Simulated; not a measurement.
# SrEr2O4 (Pm): reference runs, part 2 of 2

## 3. Single point, PBE, collinear spin, ferromagnetic start (atoms moved at random, drawn with an rms of 0.05 Å)

File input.yaml:

```yaml
crystal:
  lattice:
    - [5.870796, 0.0, 0.0]
    - [0.0, 3.346731, 0.0]
    - [-0.832883, 0.0, 7.012551]
  atoms:
    - { symbol: Er, position: [0.785489, -0.003804, 0.126909], spin: 3.0 }
    - { symbol: Er, position: [0.341685, 0.514802, 0.400571], spin: 3.0 }
    - { symbol: Sr, position: [0.869246, -0.013554, 0.670414] }
    - { symbol: O, position: [0.879742, 0.512425, 0.909815] }
    - { symbol: O, position: [0.488903, -0.00891, 0.569736] }
    - { symbol: O, position: [0.582355, 0.513588, 0.212437] }
    - { symbol: O, position: [0.057325, -0.00531, 0.358261] }
hamiltonian:
  xc: pbe
  pseudopotentials: { kind: paw }
magnetization:
  spin_polarized: true
kpoints:
  mp_grid: { grid: [5, 8, 4] }
scf:
  occupations: { method: fermi_dirac, width: 0.05 }
output:
  forces: true
  stress: true
  eigenvalues: true
```

Potentials or basis: built-in PAW.

Launch:

```bash
dft run input.yaml --threads 4 --pin off --max-ram 10240MiB --backend cpu --events-out ev --progress --plain --runs-dir out
```

What it wrote:

```text
Warning: where this run starts from atoms, the 4f shell of Er (site 0, from 0) starts with a moment of 2.52 μB, by Hund's first rule and in the place of the 3.00 μB that the deck gives it, the electrons of either spin spread evenly over its orbitals. The first iterations hold it so, then one of them chooses the order of the orbitals in the run's own bands; that SCF has its whole band count from the start. From atoms the spins of two such shells start parallel, and a state with them opposed can lie lower; the other sense is tried behind the close alone, where the run goes by scf.lower_state_search: standard or full and nothing bars that. To start from spheres of the given moment, with no order chosen, type scf.initial_density.shell_occupations: []
Warning: where this run starts from atoms, the 4f shell of Er (site 1, from 0) starts with a moment of 2.52 μB, by Hund's first rule and in the place of the 3.00 μB that the deck gives it, the electrons of either spin spread evenly over its orbitals. The first iterations hold it so, then one of them chooses the order of the orbitals in the run's own bands; that SCF has its whole band count from the start. From atoms the spins of two such shells start parallel, and a state with them opposed can lie lower; the other sense is tried behind the close alone, where the run goes by scf.lower_state_search: standard or full and nothing bars that. To start from spheres of the given moment, with no order chosen, type scf.initial_density.shell_occupations: []
Warning: RAYON_NUM_THREADS=4 ignored (pool sized by the plan → 4); use --threads N
Engine: dft, x86_64-unknown-linux-gnu
Pseudopotentials: kind: paw
Pseudopotential: Er, paw, valence charge 22, recommended cutoff 420 eV (normal), Er.paw
Pseudopotential: Sr, paw, valence charge 10, recommended cutoff 420 eV (normal), Sr.paw
Pseudopotential: O, paw, valence charge 6, recommended cutoff 420 eV (normal), O.paw
Functional definition: PBE
  parameter kappa = 0.804
  parameter beta = 0.06672455060314922
  exchange = pbe_x(kappa = kappa, mu = beta*pi^2/3)
  correlation = pbe_c(beta = beta)
Crystal: 7 atoms, lattice volume = 137.782 Å³
[... 117 lines left out ...]
  E_hartree    = 6046.883603
  E_xc         = -873.721462
  E_vxc        = -1013.763106  (∫ρ·V_xc dr)
  E_paw        = -17552.969401  (= ΣΔE_a)
  E_vpaw       = -400.450333  (= ΣTr[D̂ρ^β])
  E_aug_tail   = 0.009735  (compensation charges beyond the density's cutoff)
  E_ewald      = -6667.818547
  E_smearing   = -0.000608  (= −TS)
  E_closure    = 0.000000  (closes the sum)
  Σ components = -29998.477988   (vs F -29998.477988, Δ=0.00e0)
--- Forces (eV/Å), atoms counted from 1 ---
  atom   1  Er     0.50510981     0.40559359    -0.58832228
  atom   2  Er    -0.96895889    -0.58767432     0.74359006
  atom   3  Sr     0.58700492     0.37347484    -0.11532524
  atom   4  O     -0.22621553    -0.37232703     0.81165322
  atom   5  O     -0.30936999     0.45768595    -0.21088398
  atom   6  O      0.40241306    -0.36147281    -0.50745886
  atom   7  O      0.00999009     0.08470136    -0.13322534
  max |Σ_I F_I| component: 2.76e-5 eV/Å
--- Stress (GPa, compression-positive) ---
        2.463077       0.750607      -0.356234
        0.750593       1.688763      -0.280636
       -0.356377      -0.280644       1.286980
  P = ⅓ Tr σ = 1.8129 GPa (18.129 kbar)
--- Band table (eV; the first three rows and the last of 164) ---
  k-point 0 ↑: bands = ["-41.5862", "-41.2726", "-26.0480", "-15.9604", "-15.7178", "-15.4492", "-15.3377", "-15.1745", "-14.8794", "-9.6572", "-9.5114", "-9.2035", "-8.6391", "-7.8345", "-7.2325", "-6.9507", "3.2605", "3.8010", "3.8463", "3.9897", "4.0867", "4.1362", "4.2621", "4.3124", "4.3989", "4.4787", "4.6755", "4.7949", "4.8778", "4.9946", "5.1123", "5.1651", "5.2581", "5.2830", "5.4154", "5.6798", "5.7372", "6.0269", "6.0858", "6.1849", "6.2159", "6.4147", "9.5443", "10.7132", "11.9288", "12.5421", "13.0266", "13.3614", "13.4467", "13.9102", "13.9635"]
  k-point 1 ↑: bands = ["-41.5862", "-41.2726", "-26.0481", "-15.9609", "-15.7140", "-15.4478", "-15.3382", "-15.1745", "-14.8795", "-9.8501", "-9.3395", "-9.1318", "-8.6925", "-7.8346", "-7.2310", "-6.9522", "3.2604", "3.8057", "3.8448", "3.9891", "4.0947", "4.1560", "4.2593", "4.3158", "4.3910", "4.4871", "4.6770", "4.7973", "4.8758", "5.0266", "5.1163", "5.1755", "5.2643", "5.2928", "5.4149", "5.6457", "5.6969", "5.9372", "6.0997", "6.1441", "6.2672", "6.3747", "9.8983", "10.8857", "11.8641", "12.1432", "12.9452", "13.0773", "13.4941", "13.9013", "13.9642"]
  k-point 2 ↑: bands = ["-41.5862", "-41.2726", "-26.0482", "-15.9615", "-15.7103", "-15.4463", "-15.3388", "-15.1745", "-14.8795", "-9.9500", "-9.2989", "-8.9718", "-8.7958", "-7.8346", "-7.2293", "-6.9539", "3.2602", "3.8106", "3.8433", "3.9935", "4.1069", "4.1686", "4.2562", "4.3218", "4.3758", "4.4948", "4.6823", "4.8001", "4.8731", "5.0648", "5.1182", "5.1920", "5.2725", "5.3036", "5.4113", "5.5588", "5.7053", "5.8540", "6.1240", "6.1416", "6.2744", "6.3230", "10.5062", "11.0043", "11.4166", "11.9810", "12.7058", "13.1200", "13.4810", "13.7013", "13.8778"]
  k-point 81 ↓: bands = ["-40.3091", "-40.0010", "-26.0300", "-15.1420", "-14.9140", "-14.5975", "-14.5266", "-14.3696", "-14.1187", "-9.6048", "-9.4074", "-8.7443", "-8.6386", "-7.9538", "-7.1937", "-6.8677", "3.7322", "4.0639", "4.2655", "4.3880", "4.7612", "4.9423", "5.3752", "5.4450", "5.4987", "5.6120", "5.7597", "6.0362", "6.5055", "6.5902", "6.6512", "6.7866", "6.8338", "6.8536", "6.9751", "7.0872", "7.8224", "7.9681", "8.1000", "8.1877", "8.2178", "8.4410", "10.8497", "11.4871", "11.9031", "12.3442", "12.6657", "13.0953", "13.5372", "14.1135", "14.4335"]
```

Wall time 5.4 min (4 threads of Intel Xeon Platinum 8488C (Sapphire Rapids), shared host); peak memory 2.9 GiB.

What came out:

```yaml
Free_energy: -29998.4780 eV
Pressure: 1.8 GPa
Band_gap_on_the_k_mesh: 0.62 eV, direct
Net_moment: 6.00 μB per cell
Absolute_moment: 6.02 μB per cell
Site_moments: Er +2.87, +2.85; Sr +0.00; O +0.03, +0.05, +0.04 μB
```

Levels at points of the mesh, in eV from the valence-band top:
Spin up:
| k point | band 40 | band 41 | band 42 | band 43 | band 44 | band 45 |
| --- | --- | --- | --- | --- | --- | --- |
| (0.00, 0.00, 0.00) | -1.01 | -0.98 | -0.78 | 2.35 | 3.52 | 4.73 |
| (0.00, 0.00, -0.50) | -1.06 | -0.92 | -0.87 | 3.31 | 3.81 | 4.22 |
| (0.00, -0.50, 0.00) | -1.06 | -1.00 | -0.95 | 3.93 | 4.97 | 5.27 |
| (0.00, -0.50, -0.50) | -1.11 | -0.99 | -0.88 | 4.14 | 4.83 | 5.11 |
Spin down:
```
             k point  band 34  band 35  band 36  band 37  band 38  band 39
  (0.00, 0.00, 0.00)    -0.34    -0.17     0.00     0.62     0.75     0.92
 (0.00, 0.00, -0.50)    -0.34    -0.17    -0.02     0.62     0.75     0.91
 (0.00, -0.50, 0.00)    -0.36    -0.27    -0.14     0.64     0.73     0.79
(0.00, -0.50, -0.50)    -0.36    -0.28    -0.15     0.64     0.73     0.78
```

Caveat: the magnetic or orbital state may not be the lowest; odd divisions of the mesh miss points on the zone boundary, where band edges often lie, so the gap on the mesh can be too wide; the pressure holds a Pulay correction of +0.4 GPa for the finite cutoff; spin-orbit coupling is left out, which moves the levels of the heavy elements; without U or exact exchange the f levels are misplaced, which can shift volumes. A k mesh can miss the band edges.
